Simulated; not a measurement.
# C2H2AlCl: a short trajectory

What does C2H2AlCl do in its first 15 fs with a Nosé-Hoover thermostat, with the temperature set to 500 K?

Program: an electronic-structure code, Gaussian basis. Level of theory: PBE/6-31G*. These are calculated values, not measurements.

## (1) The geometry

The structure was relaxed beforehand with PBE0-D4 in a triple-zeta def2 set.

SMILES `Cl[C]1=[CH][AlH]1`, 6 atoms, charge 0, spin multiplicity 1.

Atoms are counted from 1 here; the program's logs count them from 0.

Bond lengths: Cl1–C2 1.720 Å, C2–C3 1.359 Å, C2–Al4 1.856 Å, C3–Al4 1.863 Å, C3–H5 1.087 Å, Al4–H6 1.569 Å. Angles: Cl1–C2–C3 128.2°, Cl1–C2–Al4 163.0°, C3–C2–Al4 68.9°, C2–C3–Al4 68.3°, C2–C3–H5 128.8°, Al4–C3–H5 162.9°, C2–Al4–C3 42.9°, C2–Al4–H6 158.7°, C3–Al4–H6 158.4°.

Geometry (Å):

```mol
C2H2AlCl
  3D, bonds by distance, orders not assigned

  6  6  0  0  0  0  0  0  0  0999 V2000
   -0.6234   -2.4024    0.1138 Cl  0  0
   -0.3117   -0.7144    0.0046 C   0  0
    0.8744   -0.0679    0.1508 C   0  0
   -0.5169    1.1179   -0.2098 Al  0  0
    1.8553   -0.4850    0.3643 H   0  0
   -1.2356    2.4878   -0.4698 H   0  0
  1  2  8  0
  2  3  8  0
  3  4  8  0
  3  5  8  0
  4  6  8  0
  2  4  8  0
M  END
```

## (2) The run

Input file in.yaml:

```yaml
crystal:
  periodic: [false, false, false]
  atoms:
    - {symbol: Cl, position_ang: [-0.623366, -2.402426, 0.113798]}
    - {symbol: C, position_ang: [-0.311695, -0.714373, 0.004562]}
    - {symbol: C, position_ang: [0.874354, -0.067893, 0.150789]}
    - {symbol: Al, position_ang: [-0.516887, 1.117898, -0.209815]}
    - {symbol: H, position_ang: [1.855312, -0.485027, 0.364290]}
    - {symbol: H, position_ang: [-1.235617, 2.487821, -0.469823]}
basis:
  gaussian: {orbitals: "6-31G*"}
hamiltonian: {xc: {name: PBE}}
md: {timestep: 0.5 fs, n_steps: 30, ensemble: nvt_nose_hoover, temperature: 500, initial_velocities: maxwell_boltzmann, seed: 606}
```

Command:

```sh
$ dft run in.yaml --threads 2 --pin off --events-out ev --progress --plain --max-ram 4352MiB
```

What it wrote:

```text
Functional definition: PBE
  name "PBE"
  cite "Perdew, Burke & Ernzerhof, Phys. Rev. Lett. 77, 3865 (1996) doi:10.1103/PhysRevLett.77.3865"
  parent pbe
  parameter kappa = 0.804
  parameter beta = 0.06672455060314922
  exchange = pbe_x(kappa = kappa, mu = beta*pi^2/3)
  correlation = pbe_c(beta = beta)
841 factors; their error is unknown
mean field evaluation 1: about -21201.6898 eV, gradient 6.0e1 eV
mean field evaluation 2: about -21134.7167 eV, gradient 1.4e2 eV
mean field evaluation 4: about -21209.4824 eV, gradient 2.7e1 eV
mean field evaluation 8: about -21211.4377 eV, gradient 7.1e-2 eV
mean field evaluation 16: about -21211.3983 eV, gradient 6.2e-5 eV
mean field -21211.39834702 eV, -779.5045116507 hartree, gradient 6.2e-5 eV, S^2 0.000000; 0 other end points of the search recorded, 0 dependent functions left out
the calculation of the forces begins
reference -21211.39838567 eV, -779.5045130711 hartree; 22, 22 occupied and 50, 50 virtual orbitals, 841 factors
md step     0: t =     0.00 fs  T =   500.0 K  F+E_penalty+E_count = -21211.39834702 eV  E_kin = 0.258520 eV  conserved = -21211.13982702 eV  (26 SCF iters)
these checks for a lower state are left out or cut short: starts, cluster_reference, orbital_swaps, neighbouring_geometries, increment
841 factors; their error is unknown
mean field -21211.39361287 eV, -779.5043376741 hartree, gradient 1.2e-5 eV, S^2 0.000000; 0 other end points of the search recorded, 0 dependent functions left out
the calculation of the forces begins
reference -21211.39365155 eV, -779.5043390956 hartree; 22, 22 occupied and 50, 50 virtual orbitals, 841 factors
md step     1: t =     0.50 fs  T =   490.9 K  F+E_penalty+E_count = -21211.39361287 eV  E_kin = 0.253836 eV  conserved = -21211.13977731 eV  (31 SCF iters)
these checks for a lower state are left out or cut short: starts, cluster_reference, orbital_swaps, neighbouring_geometries, increment
841 factors; their error is unknown
mean field -21211.38643476 eV, -779.5040738834 hartree, gradient 1.2e-5 eV, S^2 0.000000; 0 other end points of the search recorded, 0 dependent functions left out
the calculation of the forces begins
reference -21211.38647347 eV, -779.5040753060 hartree; 22, 22 occupied and 50, 50 virtual orbitals, 841 factors
md step     2: t =     1.00 fs  T =   477.2 K  F+E_penalty+E_count = -21211.38643476 eV  E_kin = 0.246712 eV  conserved = -21211.13972295 eV  (31 SCF iters)
[... from here on, the SCF cycles and remarks between the steps are left out ...]
md step     3: t =     1.50 fs  T =   460.3 K  F+E_penalty+E_count = -21211.37766616 eV  E_kin = 0.237985 eV  conserved = -21211.13968226 eV  (31 SCF iters)
md step     4: t =     2.00 fs  T =   441.5 K  F+E_penalty+E_count = -21211.36794755 eV  E_kin = 0.228283 eV  conserved = -21211.13966753 eV  (31 SCF iters)
md step     5: t =     2.50 fs  T =   421.3 K  F+E_penalty+E_count = -21211.35752504 eV  E_kin = 0.217853 eV  conserved = -21211.13967766 eV  (31 SCF iters)
md step     6: t =     3.00 fs  T =   399.5 K  F+E_penalty+E_count = -21211.34626483 eV  E_kin = 0.206576 eV  conserved = -21211.13969957 eV  (31 SCF iters)
md step     7: t =     3.50 fs  T =   375.5 K  F+E_penalty+E_count = -21211.33385096 eV  E_kin = 0.194153 eV  conserved = -21211.13971483 eV  (31 SCF iters)
md step     8: t =     4.00 fs  T =   348.9 K  F+E_penalty+E_count = -21211.32006536 eV  E_kin = 0.180382 eV  conserved = -21211.13970830 eV  (30 SCF iters)
md step     9: t =     4.50 fs  T =   319.9 K  F+E_penalty+E_count = -21211.30501929 eV  E_kin = 0.165379 eV  conserved = -21211.13967462 eV  (31 SCF iters)
md step    10: t =     5.00 fs  T =   289.5 K  F+E_penalty+E_count = -21211.28924313 eV  E_kin = 0.149672 eV  conserved = -21211.13961832 eV  (31 SCF iters)
md step    11: t =     5.50 fs  T =   259.4 K  F+E_penalty+E_count = -21211.27361962 eV  E_kin = 0.134129 eV  conserved = -21211.13955101 eV  (30 SCF iters)
md step    12: t =     6.00 fs  T =   231.7 K  F+E_penalty+E_count = -21211.25920395 eV  E_kin = 0.119793 eV  conserved = -21211.13948732 eV  (31 SCF iters)
md step    13: t =     6.50 fs  T =   208.2 K  F+E_penalty+E_count = -21211.24699845 eV  E_kin = 0.107652 eV  conserved = -21211.13943963 eV  (31 SCF iters)
md step    14: t =     7.00 fs  T =   190.4 K  F+E_penalty+E_count = -21211.23775129 eV  E_kin = 0.098446 eV  conserved = -21211.13941697 eV  (31 SCF iters)
md step    15: t =     7.50 fs  T =   179.0 K  F+E_penalty+E_count = -21211.23181814 eV  E_kin = 0.092527 eV  conserved = -21211.13942203 eV  (31 SCF iters)
md step    16: t =     8.00 fs  T =   173.7 K  F+E_penalty+E_count = -21211.22911655 eV  E_kin = 0.089818 eV  conserved = -21211.13945170 eV  (28 SCF iters)
md step    17: t =     8.50 fs  T =   173.8 K  F+E_penalty+E_count = -21211.22917563 eV  E_kin = 0.089856 eV  conserved = -21211.13949739 eV  (32 SCF iters)
md step    18: t =     9.00 fs  T =   177.8 K  F+E_penalty+E_count = -21211.23127426 eV  E_kin = 0.091933 eV  conserved = -21211.13954655 eV  (32 SCF iters)
md step    19: t =     9.50 fs  T =   184.3 K  F+E_penalty+E_count = -21211.23464181 eV  E_kin = 0.095294 eV  conserved = -21211.13958507 eV  (32 SCF iters)
md step    20: t =    10.00 fs  T =   192.1 K  F+E_penalty+E_count = -21211.23867707 eV  E_kin = 0.099349 eV  conserved = -21211.13960181 eV  (32 SCF iters)
md step    21: t =    10.50 fs  T =   200.8 K  F+E_penalty+E_count = -21211.24312022 eV  E_kin = 0.103842 eV  conserved = -21211.13959276 eV  (32 SCF iters)
md step    22: t =    11.00 fs  T =   210.6 K  F+E_penalty+E_count = -21211.24811063 eV  E_kin = 0.108907 eV  conserved = -21211.13956395 eV  (32 SCF iters)
md step    23: t =    11.50 fs  T =   222.4 K  F+E_penalty+E_count = -21211.25408785 eV  E_kin = 0.114969 eV  conserved = -21211.13953045 eV  (31 SCF iters)
md step    24: t =    12.00 fs  T =   236.9 K  F+E_penalty+E_count = -21211.26155427 eV  E_kin = 0.122513 eV  conserved = -21211.13951169 eV  (31 SCF iters)
md step    25: t =    12.50 fs  T =   254.9 K  F+E_penalty+E_count = -21211.27078471 eV  E_kin = 0.131799 eV  conserved = -21211.13952137 eV  (31 SCF iters)
md step    26: t =    13.00 fs  T =   275.9 K  F+E_penalty+E_count = -21211.28161710 eV  E_kin = 0.142666 eV  conserved = -21211.13956107 eV  (31 SCF iters)
md step    27: t =    13.50 fs  T =   298.8 K  F+E_penalty+E_count = -21211.29342464 eV  E_kin = 0.154498 eV  conserved = -21211.13961989 eV  (31 SCF iters)
md step    28: t =    14.00 fs  T =   321.8 K  F+E_penalty+E_count = -21211.30528237 eV  E_kin = 0.166389 eV  conserved = -21211.13968019 eV  (31 SCF iters)
md step    29: t =    14.50 fs  T =   343.1 K  F+E_penalty+E_count = -21211.31624408 eV  E_kin = 0.177410 eV  conserved = -21211.13972463 eV  (31 SCF iters)
these checks for a lower state are left out or cut short: starts, cluster_reference, orbital_swaps, neighbouring_geometries, increment
841 factors; their error is unknown
mean field -21211.32560652 eV, -779.5018384869 hartree, gradient 2.3e-5 eV, S^2 0.000000; 0 other end points of the search recorded, 0 dependent functions left out
the calculation of the forces begins
reference -21211.32564509 eV, -779.5018399042 hartree; 22, 22 occupied and 50, 50 virtual orbitals, 841 factors
841 factors; their error is unknown
mean field evaluation 256: about -21211.3255 eV, gradient 2.1e-1 eV
mean field -21211.32560652 eV, -779.5018384869 hartree, gradient 2.6e-5 eV, S^2 0.000000; 1 other end points of the search recorded, 0 dependent functions left out
the calculation of the forces begins
reference -21211.32564509 eV, -779.5018399042 hartree; 22, 22 occupied and 50, 50 virtual orbitals, 841 factors
md step    30: t =    15.00 fs  T =   361.4 K  F+E_penalty+E_count = -21211.32560652 eV  E_kin = 0.186865 eV  conserved = -21211.13974398 eV  (28 SCF iters)
Total energy: -21211.32564509 eV, -779.5018399042 hartree
Atom 0 at    -0.652784    -2.427000     0.107748 Å, force     0.310152     0.472008     0.025647 eV/Å
Atom 1 at    -0.280016    -0.693061     0.025881 Å, force     1.203303    -0.264831     0.231063 eV/Å
Atom 2 at     0.948485    -0.006099     0.157456 Å, force    -1.155578    -1.168676    -0.142502 eV/Å
Atom 3 at    -0.519913     1.118041    -0.209282 Å, force    -0.198711     0.360904    -0.097496 eV/Å
Atom 4 at     1.955532    -0.421803     0.330907 Å, force    -0.097268     0.150369     0.019945 eV/Å
Atom 5 at    -1.481061     2.294736    -0.571417 Å, force    -0.061898     0.450226    -0.036656 eV/Å
Dipole moment:     0.088551     0.490962    -0.027187 e Å
```

It took 33 s on 2 threads of Arm Neoverse V1, shared host.

## (3) The trajectory

Every 2 steps, with energies from the start:

| time (fs) | T (K) | potential (meV) | conserved (meV) | C2–Al4 (Å) |
| --- | --- | --- | --- | --- |
| 0.0 | 500 | 0.0 | 0.00 | 1.856 |
| 1.0 | 477 | 11.9 | 0.10 | 1.840 |
| 2.0 | 442 | 30.4 | 0.16 | 1.825 |
| 3.0 | 400 | 52.1 | 0.13 | 1.811 |
| 4.0 | 349 | 78.3 | 0.12 | 1.800 |
| 5.0 | 289 | 109.1 | 0.21 | 1.790 |
| 6.0 | 232 | 139.1 | 0.34 | 1.783 |
| 7.0 | 190 | 160.6 | 0.41 | 1.779 |
| 8.0 | 174 | 169.2 | 0.37 | 1.779 |
| 9.0 | 178 | 167.1 | 0.28 | 1.781 |
| 10.0 | 192 | 159.7 | 0.22 | 1.786 |
| 11.0 | 211 | 150.2 | 0.26 | 1.793 |
| 12.0 | 237 | 136.8 | 0.31 | 1.803 |
| 13.0 | 276 | 116.7 | 0.27 | 1.815 |
| 14.0 | 322 | 93.1 | 0.15 | 1.828 |
| 15.0 | 361 | 72.7 | 0.08 | 1.842 |

Positions (Å) and forces (eV/Å) at 15.0 fs:

```xyz
6

Cl   -0.653   -2.427    0.108    0.310    0.472    0.026
C    -0.280   -0.693    0.026    1.203   -0.265    0.231
C     0.948   -0.006    0.157   -1.156   -1.169   -0.143
Al   -0.520    1.118   -0.209   -0.199    0.361   -0.097
H     1.956   -0.422    0.331   -0.097    0.150    0.020
H    -1.481    2.295   -0.571   -0.062    0.450   -0.037
```

## (4) Results

| quantity | value |
| --- | --- |
| length | 30 steps of 0.5 fs |
| temperature, first and last frame | 500, 361 K |
| temperature, second half | mean 238 K, from 174 to 361 K |
| swing of the potential | 169 meV |
| largest change of the conserved energy | 0.41 meV |
| range of C2–Al4 | 1.779 to 1.856 Å |

From 500 K at the start the temperature swings between 174 and 500 K: with 6 atoms it has no steady value yet; starting near a minimum, about half of the kinetic energy flows into the potential. The conserved energy moves by 0.41 meV, 0.2 % of the potential's swing, so the step is short enough for this stretch. C2–Al4 swings as far as any bond, by 0.08 Å; no bond breaks. A run of 15 fs gives no averages.
